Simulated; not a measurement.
# C₈H₁₈S: single points with varied inputs, part 2 of 2

Gaussian basis; the settings change from run to run. The steps go on from the part before.

### 9 r2SCAN50/def2-mTZVPP

This run has the search for lower states set to off.

File in.yaml:

```yaml
crystal:
  periodic: [false, false, false]
  atoms:
    - {symbol: C, position_ang: [-0.717862, -2.629665, -1.549591]}
    - {symbol: C, position_ang: [-1.873062, -1.714358, -1.923612]}
    - {symbol: C, position_ang: [-1.777947, -0.316123, -1.322496]}
    - {symbol: C, position_ang: [-0.619575, 0.497662, -1.870416]}
    - {symbol: S, position_ang: [-0.523002, 2.191501, -1.252855]}
    - {symbol: C, position_ang: [-0.243697, 1.935847, 0.512297]}
    - {symbol: C, position_ang: [1.028297, 1.189204, 0.865375]}
    - {symbol: C, position_ang: [1.250032, 1.097627, 2.367710]}
    - {symbol: C, position_ang: [2.511899, 0.333743, 2.729153]}
    - {symbol: H, position_ang: [-0.864170, -3.634849, -1.951180]}
    - {symbol: H, position_ang: [-0.625541, -2.717715, -0.462888]}
    - {symbol: H, position_ang: [0.236739, -2.262585, -1.933448]}
    - {symbol: H, position_ang: [-2.811941, -2.170483, -1.593568]}
    - {symbol: H, position_ang: [-1.942910, -1.635035, -3.014823]}
    - {symbol: H, position_ang: [-1.684312, -0.404962, -0.234231]}
    - {symbol: H, position_ang: [-2.705504, 0.233319, -1.508106]}
    - {symbol: H, position_ang: [-0.723496, 0.617690, -2.953178]}
    - {symbol: H, position_ang: [0.337698, 0.000123, -1.702006]}
    - {symbol: H, position_ang: [-0.211994, 2.950439, 0.920562]}
    - {symbol: H, position_ang: [-1.116217, 1.448851, 0.957102]}
    - {symbol: H, position_ang: [1.880288, 1.686460, 0.389858]}
    - {symbol: H, position_ang: [0.991770, 0.176056, 0.449650]}
    - {symbol: H, position_ang: [1.297354, 2.108863, 2.787842]}
    - {symbol: H, position_ang: [0.382003, 0.616731, 2.833436]}
    - {symbol: H, position_ang: [2.654351, 0.281690, 3.810861]}
    - {symbol: H, position_ang: [3.396945, 0.810935, 2.299492]}
    - {symbol: H, position_ang: [2.473853, -0.690990, 2.349039]}
basis:
  gaussian: {orbitals: def2-mTZVPP}
hamiltonian: {xc: {name: r2SCAN50}}
scf: {lower_state_search: off}
output: {forces: true}
```

Run with:

```sh
dft run in.yaml --threads 5 --pin off --events-out ev --progress --plain --max-ram 66560MiB --backend cpu
```

Standard output, shortened:

```text
Functional definition: r2SCAN50
  name "r2SCAN50"
  cite "Bursch, Neugebauer, Ehlert & Grimme, J. Chem. Phys. 156, 134105 (2022) doi:10.1063/5.0086040"
  cite "Furness, Kaplan, Ning, Perdew & Sun, J. Phys. Chem. Lett. 11, 8208 (2020) doi:10.1021/acs.jpclett.0c02405"
  cite "Furness, Kaplan, Ning, Perdew & Sun, J. Phys. Chem. Lett. 11, 9248 (2020) doi:10.1021/acs.jpclett.0c03077"
  parent r2scan
[...]
2515 factors; integrals over basis functions are off by at most 1.4e-3 eV
[...]
mean field -19421.29754874 eV, -713.7195206881 hartree, gradient 5.8e-6 eV, S^2 0.000000; 0 other end points of the search recorded, 0 dependent functions left out
[...]
reference -19421.29755701 eV, -713.7195209917 hartree; 41, 41 occupied and 228, 228 virtual orbitals, 2515 factors
Total energy: -19421.29755701 eV, -713.7195209917 hartree
[...]
Atom 19 at    -1.116217     1.448851     0.957102 Å, force     0.240119     0.129351    -0.126517 eV/Å
Atom 20 at     1.880288     1.686460     0.389858 Å, force    -0.224255    -0.122078     0.131588 eV/Å
Atom 21 at     0.991770     0.176056     0.449650 Å, force    -0.002287     0.256702     0.110313 eV/Å
Atom 22 at     1.297354     2.108863     2.787842 Å, force    -0.001823    -0.270198    -0.116095 eV/Å
Atom 23 at     0.382003     0.616731     2.833436 Å, force     0.235986     0.118969    -0.128067 eV/Å
Atom 24 at     2.654351     0.281690     3.810861 Å, force    -0.052389     0.022468    -0.288091 eV/Å
Atom 25 at     3.396945     0.810935     2.299492 Å, force    -0.241451    -0.117930     0.109229 eV/Å
Atom 26 at     2.473853    -0.690990     2.349039 Å, force    -0.000779     0.273691     0.097161 eV/Å
Dipole moment:     0.021422    -0.342590     0.199099 e Å
Checks for a lower state left out: stability, starts, cluster_reference, orbital_swaps, neighbouring_geometries, increment
```

Wall time 6.5 s (5 threads of AMD EPYC 7R13, shared host); peak memory 0.82 GiB.

Largest force 0.322 eV/Å, dipole 1.91 D.

### 10 BHLYP/cc-pVTZ

Options: atoms shaken by 0.15 Å.

File in.yaml:

```yaml
crystal:
  periodic: [false, false, false]
  atoms:
    - {symbol: C, position_ang: [-0.768468, -2.601908, -1.610589]}
    - {symbol: C, position_ang: [-1.964544, -1.374330, -2.153896]}
    - {symbol: C, position_ang: [-1.957696, -0.375069, -1.359496]}
    - {symbol: C, position_ang: [-0.515983, 0.594555, -1.743590]}
    - {symbol: S, position_ang: [-0.413114, 2.057041, -1.084927]}
    - {symbol: C, position_ang: [-0.421689, 2.042269, 0.561362]}
    - {symbol: C, position_ang: [1.139217, 1.053735, 0.964360]}
    - {symbol: C, position_ang: [1.455399, 1.125459, 2.186118]}
    - {symbol: C, position_ang: [2.774589, 0.320674, 2.548108]}
    - {symbol: H, position_ang: [-0.785432, -3.388906, -1.850870]}
    - {symbol: H, position_ang: [-0.773442, -2.725608, -0.725996]}
    - {symbol: H, position_ang: [0.121356, -2.168600, -1.839882]}
    - {symbol: H, position_ang: [-2.928726, -2.145649, -1.758738]}
    - {symbol: H, position_ang: [-1.568446, -1.662550, -2.939025]}
    - {symbol: H, position_ang: [-1.650325, -0.432781, -0.091502]}
    - {symbol: H, position_ang: [-2.658088, 0.435737, -1.469067]}
    - {symbol: H, position_ang: [-0.756609, 0.888932, -3.115047]}
    - {symbol: H, position_ang: [0.360170, -0.088240, -1.752347]}
    - {symbol: H, position_ang: [-0.358030, 2.998489, 0.970643]}
    - {symbol: H, position_ang: [-1.170303, 1.309664, 1.054557]}
    - {symbol: H, position_ang: [1.883570, 1.694086, 0.032059]}
    - {symbol: H, position_ang: [1.058887, 0.317090, 0.327862]}
    - {symbol: H, position_ang: [1.351214, 2.265542, 2.541469]}
    - {symbol: H, position_ang: [0.430531, 0.848359, 2.987192]}
    - {symbol: H, position_ang: [2.722688, 0.423405, 4.065174]}
    - {symbol: H, position_ang: [3.258313, 0.970820, 2.223220]}
    - {symbol: H, position_ang: [2.499238, -0.899904, 2.150887]}
basis:
  gaussian: {orbitals: cc-pVTZ}
hamiltonian: {xc: {name: BHLYP}}
output: {forces: true}
```

Run with:

```sh
dft run in.yaml --threads 5 --pin off --events-out ev --progress --plain --max-ram 66560MiB --backend cuda --devices 0, --max-vram 37GiB
```

Standard output, shortened:

```text
Functional definition: BHLYP
  name "BHLYP"
  cite "Becke, J. Chem. Phys. 98, 1372 (1993) doi:10.1063/1.464304"
  cite "Becke, Phys. Rev. A 38, 3098 (1988) doi:10.1103/PhysRevA.38.3098"
  cite "Lee, Yang & Parr, Phys. Rev. B 37, 785 (1988) doi:10.1103/PhysRevB.37.785"
[...]
2950 factors; their error is unknown
[...]
mean field -19403.74597901 eV, -713.0745123972 hartree, gradient 9.9e-6 eV, S^2 0.000000; 0 other end points of the search recorded, 0 dependent functions left out
[...]
reference -19403.74625461 eV, -713.0745225254 hartree; 41, 41 occupied and 485, 485 virtual orbitals, 2950 factors
Total energy: -19403.74625461 eV, -713.0745225254 hartree
Atom 0 at    -0.768468    -2.601908    -1.610589 Å, force    -1.227057    20.108522    -2.905754 eV/Å
Atom 1 at    -1.964544    -1.374330    -2.153896 Å, force    -4.626418   -13.683204     5.849400 eV/Å
[...]
Atom 17 at     0.360170    -0.088240    -1.752347 Å, force    -0.693798     0.749171     0.086699 eV/Å
Atom 18 at    -0.358030     2.998489     0.970643 Å, force     0.005717     1.126186     0.581167 eV/Å
Atom 19 at    -1.170303     1.309664     1.054557 Å, force     0.950356     1.962034    -0.735490 eV/Å
Atom 20 at     1.883570     1.694086     0.032059 Å, force    -1.420337    -1.229654     3.309639 eV/Å
Atom 21 at     1.058887     0.317090     0.327862 Å, force    -0.838753    -4.786785    -1.705302 eV/Å
Atom 22 at     1.351214     2.265542     2.541469 Å, force     1.583316    -2.433007    -0.591796 eV/Å
Atom 23 at     0.430531     0.848359     2.987192 Å, force     2.878278    -0.142435    -2.446157 eV/Å
Atom 24 at     2.722688     0.423405     4.065174 Å, force     0.761925    -0.683439    -4.963380 eV/Å
Atom 25 at     3.258313     0.970820     2.223220 Å, force    10.031488     8.357007    -5.212308 eV/Å
Atom 26 at     2.499238    -0.899904     2.150887 Å, force     1.960229     4.340804     1.285463 eV/Å
Dipole moment:    -0.024467    -0.314965     0.079598 e Å
```

It took 14 s on 1 × H100 (card shared with other runs) with 5 threads of AMD EPYC 7R13, shared host; peak host memory 1.2 GiB.

Largest force 20.427 eV/Å, dipole 1.56 D.

### 11 All runs side by side

```csv
level,charge,multiplicity,geometry,functions,energy (eV),time
wB97X-V/def2-SVPD,0,1,"relaxed, point charge",331,-19413.226,21 s
SVWN5/cc-pVTZ,0,1,relaxed,526,-19310.802,16 s
PBE-QIDH/6-31G*,0,3,relaxed,175,-19398.040,75 s
rPW86-PBE/x2c-TZVPPall,0,1,relaxed,542,-19492.658,40 s
B3LYP/def2-TZVP,0,1,relaxed,393,-19430.167,22 s
B97M-V/pcseg-2,0,1,relaxed,526,-19426.671,36 s
r2SCANh/aug-pcseg-2,0,3,relaxed,832,-19418.281,52 s
r2SCAN50/def2-mTZVPP,0,1,relaxed,269,-19421.298,6.5 s
BHLYP/cc-pVTZ,0,1,shaken,526,-19403.746,14 s
```

### 12 Summary of results

What follows sums up all 2 parts.

| quantity | value |
| --- | --- |
| runs | 9 |
| quickest | r2SCAN50/def2-mTZVPP, 6.5 s |
| slowest | PBE-QIDH/6-31G*, 75 s |
| spread of total energies, same state and geometry | 181.9 eV |
| dipole, same state and geometry | 1.65 to 1.91 D |

What this shows: Run time spans a factor of 12, from r2SCAN50/def2-mTZVPP to PBE-QIDH/6-31G*. The jobs differ in tasks and options as well as level. The totals spread over 182 eV; they can't be compared across methods or bases. Some of these runs are scalar-relativistic and others not, which shifts the totals of all-electron atoms past neon by eV; core potentials, where a basis has them, take the core out of the total altogether. At the PBE0-D4/def2-TZVP geometry and in the same state, runs without warnings or point charges leave forces up to 0.76 eV/Å (rPW86-PBE/x2c-TZVPPall), against 20.4 eV/Å where the atoms were moved. At that geometry and state the dipole changes by 15 % between the lowest and highest value.
